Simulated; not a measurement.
**C2H6ClFHfOSe: single points with varied inputs**

How do the results and run time of C2H6ClFHfOSe respond when the settings are drawn wide?

Computed with an electronic-structure code, Gaussian basis. Level: the settings change from run to run.

## Step 1: The geometry

The geometry comes from an earlier relaxation with PBE0-D4 in a triple-zeta def2 set; it is a stationary point, not always the lowest conformer. Hf takes a core potential in def2 sets; no spin-orbit term is included.

SMILES `C[O][Hf]([F])([Cl])[Se]C`, 13 atoms, charge 0, spin multiplicity 1.

Atoms are counted from 1 here; the program's logs count them from 0.

Bond lengths: C1–O2 1.393 Å, C1–H8 1.094 Å, C1–H9 1.093 Å, C1–H10 1.094 Å, O2–Hf3 1.885 Å, Hf3–F4 1.905 Å, Hf3–Cl5 2.352 Å, Hf3–Se6 2.568 Å, Se6–C7 1.975 Å, C7–H11 1.089 Å, C7–H12 1.088 Å, C7–H13 1.088 Å. Angles: O2–C1–H8 110.2°, O2–C1–H9 110.1°, O2–C1–H10 110.1°, H8–C1–H9 108.8°, H8–C1–H10 108.9°, H9–C1–H10 108.7°, C1–O2–Hf3 176.6°, O2–Hf3–F4 107.1°, O2–Hf3–Cl5 111.7°, O2–Hf3–Se6 107.9°, F4–Hf3–Cl5 113.6°, F4–Hf3–Se6 107.3°, Cl5–Hf3–Se6 109.0°, Hf3–Se6–C7 94.0°, Se6–C7–H11 111.2°, Se6–C7–H12 106.2°, Se6–C7–H13 110.0°, H11–C7–H12 109.0° and more.

## Step 2: CAM-B3LYP/def2-SVPD

Set apart from the defaults: multiplicity 3, D4 dispersion, the search for lower states set to light.

The input, in.yaml:

```yaml
crystal:
  periodic: [false, false, false]
  atoms:
    - {symbol: C, position_ang: [1.586907, -0.362164, 1.807025]}
    - {symbol: O, position_ang: [1.239248, 0.182329, 0.572598]}
    - {symbol: Hf, position_ang: [0.679211, 0.965624, -1.048377]}
    - {symbol: F, position_ang: [0.981737, -0.316743, -2.424226]}
    - {symbol: Cl, position_ang: [1.746079, 3.026137, -1.430801]}
    - {symbol: Se, position_ang: [-1.855564, 1.350010, -0.905778]}
    - {symbol: C, position_ang: [-2.280112, -0.573183, -0.764706]}
    - {symbol: H, position_ang: [1.811416, -1.427048, 1.699825]}
    - {symbol: H, position_ang: [2.469354, 0.145082, 2.206384]}
    - {symbol: H, position_ang: [0.762944, -0.243216, 2.516335]}
    - {symbol: H, position_ang: [-1.738886, -1.150767, -1.512098]}
    - {symbol: H, position_ang: [-3.347965, -0.663709, -0.952944]}
    - {symbol: H, position_ang: [-2.054368, -0.932362, 0.236754]}
basis:
  gaussian: {orbitals: def2-SVPD}
magnetization: {spin_polarized: true, initial_magnetization: 2}
hamiltonian: {xc: {name: CAM-B3LYP}, dispersion: d4}
scf: {lower_state_search: light}
```

Started as:

```bash
$ dft run in.yaml --threads 2 --pin off --events-out ev --progress --plain --max-ram 22528MiB --backend cpu
```

Standard output:

```text
Functional definition: CAM-B3LYP
  name "CAM-B3LYP"
  cite "Yanai, Tew & Handy, Chem. Phys. Lett. 393, 51 (2004) doi:10.1016/j.cplett.2004.06.011"
  cite "Iikura, Tsuneda, Yanai & Hirao, J. Chem. Phys. 115, 3540 (2001) doi:10.1063/1.1383587"
  cite "Becke, Phys. Rev. A 38, 3098 (1988) doi:10.1103/PhysRevA.38.3098"
  cite "Lee, Yang & Parr, Phys. Rev. B 37, 785 (1988) doi:10.1103/PhysRevB.37.785"
  cite "Vosko, Wilk & Nusair, Can. J. Phys. 58, 1200 (1980) doi:10.1139/p80-159"
  parameter alpha = 0.19
  parameter beta = 0.46
  parameter omega = 0.33/bohr
  parameter ac = 0.81
  # Exact exchange under (alpha + beta erf(omega r))/r, Becke's under what is left of 1/r.
  exchange = (1 - alpha - beta)*b88_x + beta*b88_x_sr(omega) + alpha*exact_x + beta*exact_x_lr(omega)
  correlation = (1 - ac)*vwn5_c + ac*lyp_c
2173 factors; their error is unknown
764 factors; integrals over basis functions are off by at most 3.0e-5 eV
mean field evaluation 1: about -86091.2216 eV, gradient 5.1e1 eV
mean field evaluation 2: about -86070.5727 eV, gradient 9.2e1 eV
mean field evaluation 4: about -86101.4462 eV, gradient 4.5e0 eV
mean field evaluation 8: about -86101.5572 eV, gradient 3.1e-1 eV
mean field evaluation 16: about -86101.7952 eV, gradient 8.9e-3 eV
mean field evaluation 32: about -86101.7952 eV, gradient 6.4e-5 eV
mean field -86101.79518455 eV, -3164.1826111392 hartree, gradient 2.7e-5 eV, S^2 2.005372; 4 other end points of the search recorded, 0 dependent functions left out
reference -86101.79535526 eV, -3164.1826174128 hartree; 50, 48 occupied and 187, 189 virtual orbitals, 2173 factors
Total energy: -86102.09153235 eV, -3164.1935017200 hartree
```

Run time: 76 s. Hardware: 2 threads of AMD EPYC 7R13, shared host; peak memory 2.9 GiB.

⟨S²⟩ 2.005.

## Step 3: MP2/def2-mTZVP

Options: correlated electrons set to outside_noble_gas.

in.yaml, as its differences from that of step 2:

```diff
@@ -17,5 +17,4 @@
 basis:
-  gaussian: {orbitals: def2-SVPD}
-magnetization: {spin_polarized: true, initial_magnetization: 2}
-hamiltonian: {xc: {name: CAM-B3LYP}, dispersion: d4}
-scf: {lower_state_search: light}
+  gaussian: {orbitals: def2-mTZVP}
+hamiltonian: {xc: {name: HF}}
+correlation: {method: mp2, electrons: outside_noble_gas}
```

Same command.

Standard output:

```text
Functional definition: HF
  name "HF"
  cite "Fock, Z. Phys. 61, 126 (1930) doi:10.1007/BF01340294"
  parent pbe
  exchange = exact_x
  correlation = 0
1842 factors; integrals over basis functions are off by at most 1.1e-3 eV
mean field evaluation 1: about -86001.1364 eV, gradient 5.3e1 eV
mean field evaluation 2: about -86001.2752 eV, gradient 5.3e1 eV
mean field evaluation 4: about -86006.9692 eV, gradient 4.1e0 eV
mean field evaluation 8: about -86007.0370 eV, gradient 3.8e-1 eV
mean field -86007.03757848 eV, -3160.7003333452 hartree, gradient 2.4e-6 eV, S^2 0.000000; 0 other end points of the search recorded, 0 dependent functions left out
27 core orbitals not correlated: weight in the atoms' cores, before any rotation towards them, 0.797 or more for the frozen orbitals, at most 0.197 for the correlated occupied ones
reference -86007.03757848 eV, -3160.7003333452 hartree; 22, 22 occupied and 144, 144 virtual orbitals, 1842 factors
second order -27.82917190 eV of doubles, -0.00000000 eV of singles
Total energy: -86034.86675038 eV, -3161.7230365493 hartree
```

It took 6.5 s on 2 threads of AMD EPYC 7R13, shared host; peak memory 0.66 GiB.

## Step 4: revPBE/def2-TZVPD

Set apart from the defaults: charge -1, multiplicity 2, D3(BJ) with three-body dispersion.

in.yaml, as its differences from that of step 3:

```diff
@@ -17,4 +17,5 @@
 basis:
-  gaussian: {orbitals: def2-mTZVP}
-hamiltonian: {xc: {name: HF}}
-correlation: {method: mp2, electrons: outside_noble_gas}
+  gaussian: {orbitals: def2-TZVPD}
+total_charge: -1
+magnetization: {spin_polarized: true, initial_magnetization: 1}
+hamiltonian: {xc: {name: revPBE}, dispersion: d3bjatm}
```

Started as:

```bash
$ dft run in.yaml --threads 2 --pin off --events-out ev --progress --plain --max-ram 22528MiB --backend cuda --devices 0, --max-vram 18GiB
```

Standard output, shortened:

```text
Functional definition: revPBE
  name "revPBE"
  cite "Zhang & Yang, Phys. Rev. Lett. 80, 890 (1998) doi:10.1103/PhysRevLett.80.890"
  cite "Perdew, Burke & Ernzerhof, Phys. Rev. Lett. 77, 3865 (1996) doi:10.1103/PhysRevLett.77.3865"
[...]
2105 factors; their error is unknown
[...]
mean field -86117.23950911 eV, -3164.7501795983 hartree, gradient 9.6e-6 eV, S^2 0.752369; 8 other end points of the search recorded, 0 dependent functions left out
reference -86117.23960175 eV, -3164.7501830030 hartree; 50, 49 occupied and 304, 305 virtual orbitals, 2105 factors
Total energy: -86117.96324758 eV, -3164.7767764966 hartree
```

Wall time 11 s (1 × H100 (card shared with other runs) with 2 threads of AMD EPYC 7R13, shared host); peak host memory 1 GiB.

⟨S²⟩ 0.752.

## Step 5: PBE0-DH/ANO-RCC-VTZP

Set apart from the defaults: charge +1, multiplicity 2.

in.yaml, as its differences from that of step 4:

```diff
@@ -17,5 +17,6 @@
 basis:
-  gaussian: {orbitals: def2-TZVPD}
-total_charge: -1
+  gaussian: {orbitals: ANO-RCC-VTZP}
+total_charge: 1
 magnetization: {spin_polarized: true, initial_magnetization: 1}
-hamiltonian: {xc: {name: revPBE}, dispersion: d3bjatm}
+hamiltonian: {xc: {name: PBE0-DH}}
+output: {forces: true}
```

The command is unchanged.

Standard output, shortened:

```text
Functional definition: PBE0-DH
  name "PBE0-DH"
  cite "Brémond & Adamo, J. Chem. Phys. 135, 024106 (2011) doi:10.1063/1.3604569"
  cite "Perdew, Burke & Ernzerhof, Phys. Rev. Lett. 77, 3865 (1996) doi:10.1103/PhysRevLett.77.3865"
[...]
2687 factors; integrals over basis functions are off by at most 1.2e-3 eV
[...]
mean field -495921.58851745 eV, -18224.7822302904 hartree, gradient 5.0e-6 eV, S^2 0.756251; 3 other end points of the search recorded, 0 dependent functions left out
41 core orbitals not correlated: weight in the atoms' cores, before any rotation towards them, 1.000 or more for the frozen orbitals, at most 0.000 for the correlated occupied ones
reference -495921.58855736 eV, -18224.7822317572 hartree; 38, 37 occupied and 306, 307 virtual orbitals, 2687 factors
second order -82.41030456 eV of doubles, -0.00000000 eV of singles
[...]
Atom 3 at     0.981737    -0.316743    -2.424226 Å, force    -0.458784     0.954875     0.919379 eV/Å
Atom 4 at     1.746079     3.026137    -1.430801 Å, force    -0.680911    -1.008466     0.187722 eV/Å
Atom 5 at    -1.855564     1.350010    -0.905778 Å, force    -1.639007    -0.483047     0.260939 eV/Å
Atom 6 at    -2.280112    -0.573183    -0.764706 Å, force    -0.405369     0.127586    -0.307023 eV/Å
Atom 7 at     1.811416    -1.427048     1.699825 Å, force    -0.059132     0.243081    -0.055637 eV/Å
Atom 8 at     2.469354     0.145082     2.206384 Å, force    -0.201027    -0.057919    -0.140441 eV/Å
Atom 9 at     0.762944    -0.243216     2.516335 Å, force     0.138066     0.030423    -0.192173 eV/Å
Atom 10 at    -1.738886    -1.150767    -1.512098 Å, force     0.169785     0.177411     0.053065 eV/Å
Atom 11 at    -3.347965    -0.663709    -0.952944 Å, force     0.116756     0.131971     0.070771 eV/Å
Atom 12 at    -2.054368    -0.932362     0.236754 Å, force     0.148229     0.218400     0.039128 eV/Å
Dipole moment:    -1.170022    -0.538076     0.677526 e Å
```

Run time: 53 s. Hardware: 1 × H100 (card shared with other runs) with 2 threads of AMD EPYC 7R13, shared host; peak host memory 5.2 GiB.

Largest force 3.729 eV/Å, ⟨S²⟩ 0.756.

## Step 6: MP2/def2-mTZVP

Options: charge +1, multiplicity 2, restricted open-shell orbitals, density fitting with def2-universal-jkfit, high accuracy.

in.yaml, as its differences from that of step 5:

```diff
@@ -17,6 +17,7 @@
 basis:
-  gaussian: {orbitals: ANO-RCC-VTZP}
+  gaussian: {orbitals: def2-mTZVP, fitting: {mean_field: def2-universal-jkfit}}
 total_charge: 1
-magnetization: {spin_polarized: true, initial_magnetization: 1}
-hamiltonian: {xc: {name: PBE0-DH}}
-output: {forces: true}
+magnetization: {spin_polarized: false, initial_magnetization: 1}
+hamiltonian: {xc: {name: HF}}
+correlation: {method: mp2}
+accuracy: high
```

Started as:

```bash
$ dft run in.yaml --threads 2 --pin off --events-out ev --progress --plain --max-ram 22528MiB --backend cpu
```

Standard output, shortened:

```text
Functional definition: HF
  name "HF"
  cite "Fock, Z. Phys. 61, 126 (1930) doi:10.1007/BF01340294"
  parent pbe
[...]
1033 factors; integrals over basis functions are off by at most 1.6e0 eV
[...]
mean field -85999.03080863 eV, -3160.4060899803 hartree, gradient 5.7e-8 eV, S^2 0.750000; 5 other end points of the search recorded, 0 dependent functions left out
18 core orbitals not correlated: weight in the atoms' cores, before any rotation towards them, 1.000 or more for the frozen orbitals, at most 0.000 for the correlated occupied ones
reference -85999.03080863 eV, -3160.4060899803 hartree; 31, 30 occupied and 144, 145 virtual orbitals, 1033 factors
second order -34.28370286 eV of doubles, -0.07178901 eV of singles
Total energy: -86033.38630050 eV, -3161.6686310196 hartree
```

It took 38 s on 2 threads of AMD EPYC 7R13, shared host; peak memory 0.87 GiB.

(Part 1 of 2 ends here.)
